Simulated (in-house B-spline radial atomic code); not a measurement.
# Hg¹⁸⁺: binding energies from hole states

Aim: binding energies of the shells of Hg¹⁸⁺, from runs with electrons taken out, set against the orbital energies of the parent.

Program: in-house B-spline radial atomic code version 1. Level of theory: Dirac-Hartree-Fock, average of configuration, Fermi nucleus, basis-set limit. These are calculated values, not measurements, unless marked.

## 1. Starting point

| Quantity | Value |
| --- | --- |
| element | mercury (Z = 80) |
| charge | +18 |
| electrons | 62 |
| configuration | [Kr] 4d10 4f14 5s2 |
| Hamiltonian | Dirac-Coulomb |
| nucleus | Fermi, rms radius 5.465 fm |

Outer shells as boxes (Hund's rule):

[Kr] 4d10 4f14 5s2
```
[Kr] core
4d [↑↓][↑↓][↑↓][↑↓][↑↓]
4f [↑↓][↑↓][↑↓][↑↓][↑↓][↑↓][↑↓]
5s [↑↓]
```

The run's settings:

```ini
Z = 80
electrons = 62.0
configuration = [Kr] 4d10 4f14 5s2
hamiltonian = dirac
method = hf
spin_polarised = False
nucleus = fermi
rms_radius = 5.4648
mass_number = 202
atomic_mass = 201.970643604
speed_of_light = 137.035999084
```

From the earlier run of the reference: total energy -19532.774482 hartree. Levels, eight at most:

| orbital | occupation | energy (eV) | <r> (bohr) |
| --- | --- | --- | --- |
| 4s1/2 | 2 | -1229.00 | 0.3978 |
| 4p1/2 | 2 | -1105.12 | 0.4005 |
| 4p3/2 | 4 | -997.17 | 0.4319 |
| 4d3/2 | 4 | -796.13 | 0.4367 |
| 4d5/2 | 6 | -775.62 | 0.4471 |
| 4f5/2 | 6 | -514.49 | 0.4557 |
| 4f7/2 | 8 | -509.99 | 0.4612 |
| 5s1/2 | 2 | -485.95 | 0.8263 |

## 2. The 3p3/2 hole

In configurations, a minus sign after the shell means j = l − 1/2 and a plus sign j = l + 1/2; the count of electrons follows.

Changes to the settings of step 1:

```diff
@@ -1,4 +1,4 @@
 Z = 80
-electrons = 62.0
-configuration = [Kr] 4d10 4f14 5s2
+electrons = 61.0
+configuration = 1s2 2s2 2p6 3s2 3p-2 3p+3 3d10 4s2 4p6 4d10 4f14 5s2
 hamiltonian = dirac
```

Main fields of the result record, rounded:

```text
{
  "status": "converged",
  "iterations": 10,
  "energy [hartree]": {"total": -19412.2068342, "kinetic": 22398.2128955, "nuclear": -47924.6967852, "coulomb": 6456.74739752, "exact_exchange": -342.470341933},
  "breit [hartree]": {"gaunt": 24.95608, "retardation": -2.624109, "frequency_dependence": -0.4737017},
  "qed [hartree]": {"self_energy": 18.97572, "uehling": -3.912593, "wichmann_kroll": 0.1740123},
  "recoil [hartree]": 0.03198161,
  "total_with_corrections [hartree]": -19375.0794435,
  "orbitals [hartree, bohr; first row names the columns]": [
    ["name", "occ", "eps", "<r>"],
    ["1s1/2", 2.0, -3094.5747, 0.016589],
    ["2s1/2", 2.0, -569.57859, 0.069162],
    ["2p1/2", 2.0, -546.42607, 0.056947],
    ["2p3/2", 4.0, -474.44286, 0.065622],
    ["3s1/2", 2.0, -150.72257, 0.17918],
    ["3p1/2", 2.0, -140.64018, 0.16971],
    ["3p3/2", 3.0, -124.45996, 0.18597],
    ["3d3/2", 4.0, -107.61261, 0.16129],
    ["3d5/2", 6.0, -103.99048, 0.16601],
    ["4s1/2", 2.0, -47.156442, 0.39465],
    ["4p1/2", 2.0, -42.625837, 0.3966],
    ["4p3/2", 4.0, -38.525286, 0.42697],
    ["4d3/2", 4.0, -31.179944, 0.43006],
    ["4d5/2", 6.0, -30.391307, 0.44028],
    ["4f5/2", 6.0, -20.795538, 0.4416],
    ["4f7/2", 8.0, -20.596007, 0.44733],
    ["5s1/2", 2.0, -19.113145, 0.81141]
  ],
  "sum_r [bohr^k]": {"-1": 599.1085, "1": 18.94813, "2": 9.061465},
  "energy_minus_base [hartree]": 120.567648,
  "energy_minus_base_with_corrections [hartree]": 120.319828
}
```

It took 0.93 s on 1 thread, shared host.

energy_minus_base is the energy less that of the reference run.

## 3. The 3d3/2 hole

Changes to the settings of step 2:

```diff
@@ -2,3 +2,3 @@
 electrons = 61.0
-configuration = 1s2 2s2 2p6 3s2 3p-2 3p+3 3d10 4s2 4p6 4d10 4f14 5s2
+configuration = 1s2 2s2 2p6 3s2 3p6 3d-3 3d+6 4s2 4p6 4d10 4f14 5s2
 hamiltonian = dirac
```

Result record:

```text
{
  "status": "converged",
  "iterations": 10,
  "energy [hartree]": {"total": -19429.3579585, "kinetic": 22417.2179772, "nuclear": -47951.0325146, "coulomb": 6447.56177516, "exact_exchange": -343.105196286},
  "breit [hartree]": {"gaunt": 25.0447, "retardation": -2.649978, "frequency_dependence": -0.495895},
  "qed [hartree]": {"self_energy": 19.01591, "uehling": -3.912848, "wichmann_kroll": 0.1740383},
  "recoil [hartree]": 0.03218049,
  "total_with_corrections [hartree]": -19392.1498574,
  "orbitals [hartree, bohr; first row names the columns]": [
    ["name", "occ", "eps", "<r>"],
    ["1s1/2", 2.0, -3094.4648, 0.01659],
    ["2s1/2", 2.0, -570.06661, 0.069163],
    ["2p1/2", 2.0, -546.64355, 0.056938],
    ["2p3/2", 4.0, -475.05161, 0.065572],
    ["3s1/2", 2.0, -151.24731, 0.17901],
    ["3p1/2", 2.0, -140.61875, 0.16964],
    ["3p3/2", 4.0, -124.65675, 0.18509],
    ["3d3/2", 3.0, -107.92621, 0.16202],
    ["3d5/2", 6.0, -104.52291, 0.16575],
    ["4s1/2", 2.0, -47.200542, 0.39434],
    ["4p1/2", 2.0, -42.634849, 0.39645],
    ["4p3/2", 4.0, -38.590685, 0.42706],
    ["4d3/2", 4.0, -31.166299, 0.42927],
    ["4d5/2", 6.0, -30.438157, 0.43961],
    ["4f5/2", 6.0, -20.747168, 0.44252],
    ["4f7/2", 8.0, -20.62656, 0.44625],
    ["5s1/2", 2.0, -19.12339, 0.81101]
  ],
  "sum_r [bohr^k]": {"-1": 599.4377, "1": 18.95762, "2": 9.058376},
  "energy_minus_base [hartree]": 103.416523,
  "energy_minus_base_with_corrections [hartree]": 103.249414
}
```

It took 0.91 s on 1 thread, shared host.

## 4. The 3d5/2 hole

Changes to the settings of step 3:

```diff
@@ -2,3 +2,3 @@
 electrons = 61.0
-configuration = 1s2 2s2 2p6 3s2 3p6 3d-3 3d+6 4s2 4p6 4d10 4f14 5s2
+configuration = 1s2 2s2 2p6 3s2 3p6 3d-4 3d+5 4s2 4p6 4d10 4f14 5s2
 hamiltonian = dirac
```

Result record:

```text
{
  "status": "converged",
  "iterations": 10,
  "energy [hartree]": {"total": -19432.756774, "kinetic": 22427.5311102, "nuclear": -47967.2921041, "coulomb": 6450.27182848, "exact_exchange": -343.267608556},
  "breit [hartree]": {"gaunt": 25.10614, "retardation": -2.650582, "frequency_dependence": -0.4936721},
  "qed [hartree]": {"self_energy": 19.00673, "uehling": -3.912717, "wichmann_kroll": 0.1740327},
  "recoil [hartree]": 0.03216888,
  "total_with_corrections [hartree]": -19395.4946734,
  "orbitals [hartree, bohr; first row names the columns]": [
    ["name", "occ", "eps", "<r>"],
    ["1s1/2", 2.0, -3094.2579, 0.01659],
    ["2s1/2", 2.0, -569.91237, 0.069168],
    ["2p1/2", 2.0, -546.67971, 0.056967],
    ["2p3/2", 4.0, -474.76586, 0.065562],
    ["3s1/2", 2.0, -151.20357, 0.17904],
    ["3p1/2", 2.0, -140.93004, 0.16958],
    ["3p3/2", 4.0, -124.4576, 0.18519],
    ["3d3/2", 4.0, -107.94678, 0.16107],
    ["3d5/2", 5.0, -104.42052, 0.16682],
    ["4s1/2", 2.0, -47.194764, 0.39439],
    ["4p1/2", 2.0, -42.653914, 0.39636],
    ["4p3/2", 4.0, -38.574488, 0.4272],
    ["4d3/2", 4.0, -31.214312, 0.42961],
    ["4d5/2", 6.0, -30.400243, 0.4392],
    ["4f5/2", 6.0, -20.80612, 0.4411],
    ["4f7/2", 8.0, -20.583375, 0.44743],
    ["5s1/2", 2.0, -19.122052, 0.81107]
  ],
  "sum_r [bohr^k]": {"-1": 599.6409, "1": 18.95616, "2": 9.059584},
  "energy_minus_base [hartree]": 100.017708,
  "energy_minus_base_with_corrections [hartree]": 99.904598
}
```

Wall time 0.94 s (1 thread, shared host).

## 5. The 4s hole

Changes to the settings of step 4:

```diff
@@ -2,3 +2,3 @@
 electrons = 61.0
-configuration = 1s2 2s2 2p6 3s2 3p6 3d-4 3d+5 4s2 4p6 4d10 4f14 5s2
+configuration = 1s2 2s2 2p6 3s2 3p6 3d10 4s1 4p6 4d10 4f14 5s2
 hamiltonian = dirac
```

Result record:

```text
{
  "status": "converged",
  "iterations": 10,
  "energy [hartree]": {"total": -19487.8242401, "kinetic": 22465.2174762, "nuclear": -48114.5240349, "coulomb": 6507.54574026, "exact_exchange": -346.063421674},
  "breit [hartree]": {"gaunt": 25.18549, "retardation": -2.665085, "frequency_dependence": -0.4952719},
  "qed [hartree]": {"self_energy": 18.93475, "uehling": -3.897657, "wichmann_kroll": 0.1733849},
  "recoil [hartree]": 0.03191154,
  "total_with_corrections [hartree]": -19450.5567194,
  "orbitals [hartree, bohr; first row names the columns]": [
    ["name", "occ", "eps", "<r>"],
    ["1s1/2", 2.0, -3092.0175, 0.01659],
    ["2s1/2", 2.0, -567.55976, 0.0692],
    ["2p1/2", 2.0, -544.27125, 0.056979],
    ["2p3/2", 4.0, -472.51347, 0.065605],
    ["3s1/2", 2.0, -149.87143, 0.17976],
    ["3p1/2", 2.0, -139.47722, 0.17023],
    ["3p3/2", 4.0, -123.34085, 0.18587],
    ["3d3/2", 4.0, -106.34047, 0.16198],
    ["3d5/2", 6.0, -102.90983, 0.16676],
    ["4s1/2", 1.0, -46.992337, 0.39801],
    ["4p1/2", 2.0, -42.184619, 0.3989],
    ["4p3/2", 4.0, -38.179691, 0.43003],
    ["4d3/2", 4.0, -30.917794, 0.43329],
    ["4d5/2", 6.0, -30.150921, 0.44344],
    ["4f5/2", 6.0, -20.595892, 0.44733],
    ["4f7/2", 8.0, -20.42451, 0.45251],
    ["5s1/2", 2.0, -19.040449, 0.81273]
  ],
  "sum_r [bohr^k]": {"-1": 601.4811, "1": 18.87915, "2": 9.064242},
  "energy_minus_base [hartree]": 44.9502419,
  "energy_minus_base_with_corrections [hartree]": 44.8425519
}
```

It took 0.95 s on 1 thread, shared host.

## 6. The 4p1/2 hole

Changes to the settings of step 5:

```diff
@@ -2,3 +2,3 @@
 electrons = 61.0
-configuration = 1s2 2s2 2p6 3s2 3p6 3d10 4s1 4p6 4d10 4f14 5s2
+configuration = 1s2 2s2 2p6 3s2 3p6 3d10 4s2 4p-1 4p+4 4d10 4f14 5s2
 hamiltonian = dirac
```

Result record:

```text
{
  "status": "converged",
  "iterations": 10,
  "energy [hartree]": {"total": -19492.377595, "kinetic": 22471.3129525, "nuclear": -48124.5211217, "coulomb": 6507.26226412, "exact_exchange": -346.431689906},
  "breit [hartree]": {"gaunt": 25.1433, "retardation": -2.659692, "frequency_dependence": -0.495733},
  "qed [hartree]": {"self_energy": 18.99599, "uehling": -3.909647, "wichmann_kroll": 0.1738832},
  "recoil [hartree]": 0.03205986,
  "total_with_corrections [hartree]": -19455.0974417,
  "orbitals [hartree, bohr; first row names the columns]": [
    ["name", "occ", "eps", "<r>"],
    ["1s1/2", 2.0, -3092.1201, 0.01659],
    ["2s1/2", 2.0, -567.62842, 0.06919],
    ["2p1/2", 2.0, -544.2571, 0.056985],
    ["2p3/2", 4.0, -472.55697, 0.065602],
    ["3s1/2", 2.0, -149.93901, 0.17957],
    ["3p1/2", 2.0, -139.40946, 0.17041],
    ["3p3/2", 4.0, -123.36039, 0.18586],
    ["3d3/2", 4.0, -106.32555, 0.16196],
    ["3d5/2", 6.0, -102.91921, 0.16676],
    ["4s1/2", 2.0, -46.736263, 0.39649],
    ["4p1/2", 1.0, -42.433473, 0.39842],
    ["4p3/2", 4.0, -38.307573, 0.42963],
    ["4d3/2", 4.0, -30.785759, 0.4338],
    ["4d5/2", 6.0, -30.191116, 0.44323],
    ["4f5/2", 6.0, -20.55045, 0.44768],
    ["4f7/2", 8.0, -20.437317, 0.45241],
    ["5s1/2", 2.0, -19.062409, 0.81341]
  ],
  "sum_r [bohr^k]": {"-1": 601.6062, "1": 18.87639, "2": 9.059418},
  "energy_minus_base [hartree]": 40.396887,
  "energy_minus_base_with_corrections [hartree]": 40.3018296
}
```

It took 0.97 s on 1 thread, shared host.

Radial density 4πr²n(r) and radial functions P(r) = rR(r):

| r (bohr) | 4πr²n | 4p3/2 | 5s1/2 |
| --- | --- | --- | --- |
| 0.00150 | 20.14 | 0.0078 | 0.1290 |
| 0.00222 | 33.96 | 0.0161 | 0.1654 |
| 0.00331 | 54.58 | 0.0330 | 0.2050 |
| 0.00493 | 80.50 | 0.0661 | 0.2384 |
| 0.00733 | 105.0 | 0.1278 | 0.2485 |
| 0.0109 | 116.3 | 0.2352 | 0.2081 |
| 0.0162 | 108.7 | 0.4003 | 0.0867 |
| 0.0242 | 102.9 | 0.6046 | -0.1239 |
| 0.0359 | 128.0 | 0.7310 | -0.3368 |
| 0.0535 | 148.6 | 0.5490 | -0.3498 |
| 0.0796 | 121.3 | -0.1299 | 0.0249 |
| 0.118 | 129.1 | -0.9322 | 0.5070 |
| 0.176 | 123.5 | -0.7722 | 0.2949 |
| 0.262 | 77.18 | 0.7297 | -0.6106 |
| 0.390 | 87.89 | 1.7836 | -0.5417 |
| 0.581 | 42.02 | 1.1726 | 0.8378 |
| 0.864 | 8.560 | 0.2845 | 1.3175 |
| 1.29 | 0.6404 | 0.0194 | 0.5029 |
| 1.91 | 0.004908 | 0.0003 | 0.0475 |
| 2.85 | 7.060e-07 | 0.0000 | 0.0006 |

On the record's full grid the radial density has clear maxima near r = 0.011, 0.053, 0.14, 0.39 bohr.

X-ray form factor of the spherical density:

| sinθ/λ (1/Å) | f (electrons) |
| --- | --- |
| 0 | 61.000 |
| 0.1 | 60.339 |
| 0.2 | 58.432 |
| 0.3 | 55.490 |
| 0.4 | 51.809 |
| 0.6 | 43.489 |
| 0.8 | 35.539 |
| 1 | 29.000 |
| 1.4 | 20.556 |
| 1.8 | 16.317 |
| 2.5 | 12.277 |
| 4 | 6.606 |
| 6 | 4.307 |

## 7. The 4p3/2 hole

Changes to the settings of step 6:

```diff
@@ -2,3 +2,3 @@
 electrons = 61.0
-configuration = 1s2 2s2 2p6 3s2 3p6 3d10 4s2 4p-1 4p+4 4d10 4f14 5s2
+configuration = 1s2 2s2 2p6 3s2 3p6 3d10 4s2 4p-2 4p+3 4d10 4f14 5s2
 hamiltonian = dirac
```

Result record:

```text
{
  "status": "converged",
  "iterations": 10,
  "energy [hartree]": {"total": -19496.308041, "kinetic": 22485.4132769, "nuclear": -48146.9525871, "coulomb": 6511.93200881, "exact_exchange": -346.700739542},
  "breit [hartree]": {"gaunt": 25.18335, "retardation": -2.660031, "frequency_dependence": -0.4891098},
  "qed [hartree]": {"self_energy": 18.99369, "uehling": -3.911096, "wichmann_kroll": 0.1739568},
  "recoil [hartree]": 0.03200283,
  "total_with_corrections [hartree]": -19458.9852779,
  "orbitals [hartree, bohr; first row names the columns]": [
    ["name", "occ", "eps", "<r>"],
    ["1s1/2", 2.0, -3091.8993, 0.01659],
    ["2s1/2", 2.0, -567.4988, 0.069193],
    ["2p1/2", 2.0, -544.18473, 0.056978],
    ["2p3/2", 4.0, -472.39929, 0.065609],
    ["3s1/2", 2.0, -149.83741, 0.17961],
    ["3p1/2", 2.0, -139.39794, 0.17023],
    ["3p3/2", 4.0, -123.22341, 0.18609],
    ["3d3/2", 4.0, -106.24723, 0.162],
    ["3d5/2", 6.0, -102.80638, 0.16678],
    ["4s1/2", 2.0, -46.697932, 0.39648],
    ["4p1/2", 2.0, -42.273223, 0.39888],
    ["4p3/2", 3.0, -38.302445, 0.4296],
    ["4d3/2", 4.0, -30.901065, 0.43351],
    ["4d5/2", 6.0, -30.053956, 0.44388],
    ["4f5/2", 6.0, -20.558267, 0.44809],
    ["4f7/2", 8.0, -20.361028, 0.45341],
    ["5s1/2", 2.0, -19.053469, 0.81386]
  ],
  "sum_r [bohr^k]": {"-1": 601.8867, "1": 18.86099, "2": 9.047631},
  "energy_minus_base [hartree]": 36.466441,
  "energy_minus_base_with_corrections [hartree]": 36.4139935
}
```

It took 0.94 s on 1 thread, shared host.

## 8. Binding energies

| hole | ΔSCF (eV) | with Breit, QED, recoil (eV) | −ε of the parent (eV) | −ε less ΔSCF (eV) |
| --- | --- | --- | --- | --- |
| 3p3/2 | 3280.81 | 3274.07 | 3302.42 | 21.61 |
| 3d3/2 | 2814.11 | 2809.56 | 2838.64 | 24.54 |
| 3d5/2 | 2721.62 | 2718.54 | 2745.44 | 23.82 |
| 4s | 1223.16 | 1220.23 | 1229.00 | 5.84 |
| 4p1/2 | 1099.26 | 1096.67 | 1105.12 | 5.87 |
| 4p3/2 | 992.30 | 990.88 | 997.17 | 4.87 |

**Reading.** Koopmans' values overshoot, as they freeze the orbitals; relaxation lowers the cost by 21.6 eV for 3p3/2 and 4.87 eV for 4p3/2. The spin-orbit splitting of the 3d hole is 91.02 eV with those corrections. Values are for the free ion, measured from the vacuum level.
